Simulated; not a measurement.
# YHSe: a listed cell, distorted in several ways, part 2 of 2

A set of self-consistent runs on YHSe under moves of single atoms, random distortions, further strains and shifts, distortions that keep the symmetry, other functionals, to map its energy surface near the listed cell.

DFT PBEsol, scalar-relativistic, plane waves, PAW. Earlier steps stand in the parts before.

## 6. A distortion that keeps the symmetry

Against the listed cell: strain xx, yy, zz, yz, xz, xy = -0.5, -0.5, +1.0, +0.0, +0.0, +0.0 %.

input.yaml reads:

```yaml
crystal:
  lattice:
    - [3.8208048556, 0.0, 0.0]
    - [-1.9104024278, 3.3089140679, 0.0]
    - [0.0, 0.0, 3.9537653237]
  atoms:
    - { symbol: "Y", position: [0.0, 0.0, 0.0] }
    - { symbol: H, position: [0.33333333, 0.66666667, 0.0] }
    - { symbol: Se, position: [0.66666667, 0.33333333, 0.5] }
basis:
  ecutwfc: 420
kpoints:
  mp_grid: { grid: [9, 9, 8] }
hamiltonian:
  xc: pbesol
scf:
  occupations: { method: gaussian, width: 0.02 }
output:
  forces: true
  stress: true
  eigenvalues: true
```

The log of the run, cut to the lines that bear on the results:

```text
Warning: RAYON_NUM_THREADS=1 ignored (pool sized by the plan → 1); use --threads N
[...]
Pseudopotentials: kind: paw
Pseudopotential: Y, paw, valence charge 11, recommended cutoff 420 eV (normal), Y.paw
Pseudopotential: H, paw, valence charge 1, recommended cutoff 420 eV (normal), H.paw
Pseudopotential: Se, paw, valence charge 16, recommended cutoff 420 eV (normal), Se.paw
Functional definition: PBEsol
[...]
Crystal: 3 atoms, lattice volume = 49.986 Å³
Basis set: ecut = 420 eV, 985 PW (Γ), exchange–correlation on 54×54×54 points (8 copies of the dense FFT grid, shifted against one another)
Bands: 18, of which v1, the nominal top of the filled ones, is band 14 counted from 1 (13 counted from 0)
Symmetry: 12 space group operations
Space group: P-6m2 (ITA 187), of the structure as read, at distance tolerance 3.7e-5 Å
k-points: 60 of 648 (time reversal used)
[...]
SCF iter   6: F=-9239.470530 eV  HF=-9239.470530 eV  |F-HF|=5.82e-8  |Δ(HF+E_count)|=   9.52e-8  Δρ=1.14e-5  dr2=8.63e-8  ethr=3.57e-10  ⟨swp⟩=5.3  Hψ=4671  notcnv=0
[...]
SCF converged after 6 iterations
Free energy (F): -9239.470530 eV
[...]
E sigma→0 (E₀):  -9239.470530 eV
Fermi energy:    11.044241 eV
[...]
--- Forces (eV/Å), atoms counted from 1 ---
  atom   1  Y      0.00000000     0.00000000     0.00000000
  atom   2  H     -0.00000000     0.00000000     0.00000000
  atom   3  Se     0.00000000     0.00000000     0.00000000
[...]
--- Stress (GPa, compression-positive) ---
       -2.396585       0.000000       0.000000
       -0.000000      -2.396585       0.000000
        0.000000       0.000000      -5.130162
  P = ⅓ Tr σ = -3.3078 GPa (-33.078 kbar)
--- Band table (eV; the first three rows and the last of 60) ---
  k-point 0: bands = ["-36.7271", "-36.7233", "-36.7233", "-36.6972", "-36.6972", "-31.6880", "-11.7108", "-11.6017", "-11.6017", "-2.8538", "6.6546", "8.5662", "8.8627", "8.8627", "11.8273", "14.0692", "14.0692", "14.3192"]
[...]
```

It took 5.8 s on 1 thread of an Arm CPU, shared host; peak memory 0.35 GiB.

## 7. Functional and cell changed: LDA

Against the listed cell: strain xx, yy, zz, yz, xz, xy = -3.9, -3.9, -3.9, +0.0, +0.0, +0.0 %.

Edit input.yaml of step 6 so:

```diff
@@ -2,5 +2,5 @@
   lattice:
-    - [3.8208048556, 0.0, 0.0]
-    - [-1.9104024278, 3.3089140679, 0.0]
-    - [0.0, 0.0, 3.9537653237]
+    - [3.6919800186, 0.0, 0.0]
+    - [-1.8459900093, 3.1973484864, 0.0]
+    - [0.0, 0.0, 3.7637045481]
   atoms:
@@ -14,3 +14,3 @@
 hamiltonian:
-  xc: pbesol
+  xc: lda
 scf:
```

The log of the run, cut to the lines that bear on the results:

```text
Warning: RAYON_NUM_THREADS=1 ignored (pool sized by the plan → 1); use --threads N
[...]
Pseudopotentials: kind: paw
Pseudopotential: Y, paw, valence charge 11, recommended cutoff 420 eV (normal), Y.paw
Pseudopotential: H, paw, valence charge 1, recommended cutoff 420 eV (normal), H.paw
Pseudopotential: Se, paw, valence charge 16, recommended cutoff 420 eV (normal), Se.paw
Functional definition: SPW92
[...]
Crystal: 3 atoms, lattice volume = 44.429 Å³
Basis set: ecut = 420 eV, 865 PW (Γ)
Bands: 18, of which v1, the nominal top of the filled ones, is band 14 counted from 1 (13 counted from 0)
Symmetry: 12 space group operations
Space group: P-6m2 (ITA 187), of the structure as read, at distance tolerance 3.5e-5 Å
k-points: 60 of 648 (time reversal used)
[...]
SCF iter   1: F=—  HF=-9149.110490 eV  |F-HF|=—  |Δ(HF+E_count)|=         —  Δρ=9.36e-3  dr2=3.00e-2  ethr=1.77e-3  ⟨swp⟩=6.0  Hψ=5055  notcnv=0
[...]
SCF iter   6: F=-9149.101120 eV  HF=-9149.101120 eV  |F-HF|=1.62e-9  |Δ(HF+E_count)|=   6.78e-8  Δρ=1.02e-5  dr2=1.31e-8  ethr=3.57e-10  ⟨swp⟩=4.9  Hψ=4336  notcnv=0
[...]
SCF converged after 6 iterations
Free energy (F): -9149.101120 eV
[...]
E sigma→0 (E₀):  -9149.101120 eV
Fermi energy:    12.631445 eV
[...]
--- Forces (eV/Å), atoms counted from 1 ---
  atom   1  Y      0.00000000     0.00000000     0.00000000
  atom   2  H      0.00000000     0.00000000     0.00000000
  atom   3  Se     0.00000000     0.00000000     0.00000000
[...]
--- Stress (GPa, compression-positive) ---
        5.942397       0.000000       0.000000
        0.000000       5.942397       0.000000
        0.000000       0.000000       4.900176
  P = ⅓ Tr σ = 5.5950 GPa (55.950 kbar)
--- Band table (eV; the first three rows and the last of 60) ---
  k-point 0: bands = ["-35.3887", "-35.3874", "-35.3874", "-35.3634", "-35.3634", "-29.6622", "-9.7513", "-9.6164", "-9.6164", "-1.8273", "8.1330", "10.1725", "10.1725", "10.2198", "13.3177", "16.0596", "16.0596", "16.2167"]
[...]
```

It took 5.1 s on 1 thread of an Arm CPU, shared host; peak memory 0.34 GiB.

## 8. A change within a subgroup

The change: strain xx, yy, zz, yz, xz, xy = -2.1, -1.2, +7.3, +1.3, -2.2, +0.8 %; atoms moved by 0.03 Å root mean square, at most 0.04 Å.

input.yaml reads:

```yaml
crystal:
  lattice:
    - [3.7591579077, 0.0314188183, -0.0846541266]
    - [-1.852369459, 3.2712507876, 0.0846381604]
    - [-0.0862987123, 0.0498057904, 4.2031075197]
  atoms:
    - { symbol: "Y", position: [0.0032531367, -0.0032531367, 0.0048747428] }
    - { symbol: H, position: [0.3329509831, 0.6670490169, -0.0089833585] }
    - { symbol: Se, position: [0.6637958803, 0.3362041197, 0.5041086158] }
basis:
  ecutwfc: 420
kpoints:
  mp_grid: { grid: [9, 9, 8] }
hamiltonian:
  xc: pbesol
scf:
  occupations: { method: gaussian, width: 0.02 }
output:
  forces: true
  stress: true
  eigenvalues: true
  populations: true
```

The log of the run, cut to the lines that bear on the results:

```text
Warning: 1 symmetry operations that the atoms keep within the bar at which the run's group was sought (crystal.symmetry.tolerance 1.0e-5, or twice it) were not taken beside the 1 unitary ones that the detection took (of a slab, those that keep its plane). If the more symmetric cell is [...]
Warning: RAYON_NUM_THREADS=1 ignored (pool sized by the plan → 1); use --threads N
[...]
Pseudopotentials: kind: paw
Pseudopotential: Y, paw, valence charge 11, recommended cutoff 420 eV (normal), Y.paw
Pseudopotential: H, paw, valence charge 1, recommended cutoff 420 eV (normal), H.paw
Pseudopotential: Se, paw, valence charge 16, recommended cutoff 420 eV (normal), Se.paw
Functional definition: PBEsol
[...]
Crystal: 3 atoms, lattice volume = 51.899 Å³
Basis set: ecut = 420 eV, 1015 PW (Γ), exchange–correlation on 54×54×60 points (8 copies of the dense FFT grid, shifted against one another)
Bands: 18, of which v1, the nominal top of the filled ones, is band 14 counted from 1 (13 counted from 0)
Symmetry: 1 space group operations
[...]
SCF iter   7: F=-9239.269092 eV  HF=-9239.269092 eV  |F-HF|=5.73e-10  |Δ(HF+E_count)|=   2.89e-8  Δρ=3.23e-6  dr2=5.22e-9  ethr=3.57e-10  ⟨swp⟩=4.0  Hψ=17642  notcnv=0
[...]
SCF converged after 7 iterations
Free energy (F): -9239.269092 eV
[...]
E sigma→0 (E₀):  -9239.269092 eV
Fermi energy:    10.434513 eV
[...]
--- Forces (eV/Å), atoms counted from 1 ---
  atom   1  Y     -0.20511930     0.11842725    -0.04214394
  atom   2  H      0.10687272    -0.06170915     0.07837686
  atom   3  Se     0.09824802    -0.05671876    -0.03623146
[...]
--- Stress (GPa, compression-positive) ---
       -0.477876      -1.195264       1.769919
       -1.195264      -1.858673      -1.021434
        1.769920      -1.021434     -13.730453
  P = ⅓ Tr σ = -5.3557 GPa (-53.557 kbar)
--- Band table (eV; the first three rows and the last of 325) ---
  k-point 0: bands = ["-37.1290", "-37.1211", "-37.1173", "-37.0787", "-37.0786", "-32.3869", "-12.3981", "-12.2840", "-12.2668", "-3.1374", "5.7405", "7.7357", "8.7701", "8.9040", "11.7999", "13.0074", "13.2811", "13.7125"]
[...]
--- Löwdin populations: 3 sites ---
  site symbol       q [e]
     0      Y     10.4204
     1      H      1.2006
     2     Se     16.3257
  spilling = 0.001905 (of n_electrons = 28.000000)
```

It took 43 s on 1 thread of an Arm CPU, shared host; peak memory 0.56 GiB.

Site by site:

```
atom  Löwdin electrons
  Y1             10.42
  H2              1.20
 Se3             16.33
```

## 9. All points side by side

The summary covers parts 1 to 2.

```
step                                    case  energy (meV/atom)  pressure (GPa)  largest force (eV/Å)  gap on the mesh (eV)
   2      a random distortion, cell strained               +0.0             6.5                  0.54                  1.58
   3  random moves and strain, cell strained              +78.4             7.6                  1.68                  1.22
   4         a change within the space group               -8.2             6.4                  0.00                  0.78
   5                 a single atom displaced              -35.1            -3.4                  0.13                  1.41
   6    a distortion that keeps the symmetry              -34.6            -3.3                  0.00                  1.57
   7        functional and cell changed: LDA                n/a             5.6                  0.00                  1.37
   8              a change within a subgroup              +32.6            -5.4                  0.24                  2.01
```

Energies are counted from step 2, with the smearing taken to zero. Other atoms or functionals have another zero of energy (n/a). 

**Reading.** Among the distorted cells of the listed formula and level the largest force, 1.68 eV/Å, acts on Se3 in step 3. Among the distorted cells of the listed formula and level the gap runs from 0.78 eV to 2.01 eV.

The gaps are Kohn-Sham values of a semilocal functional, not quasiparticle or optical gaps. Such gaps usually fall short of the measured ones.
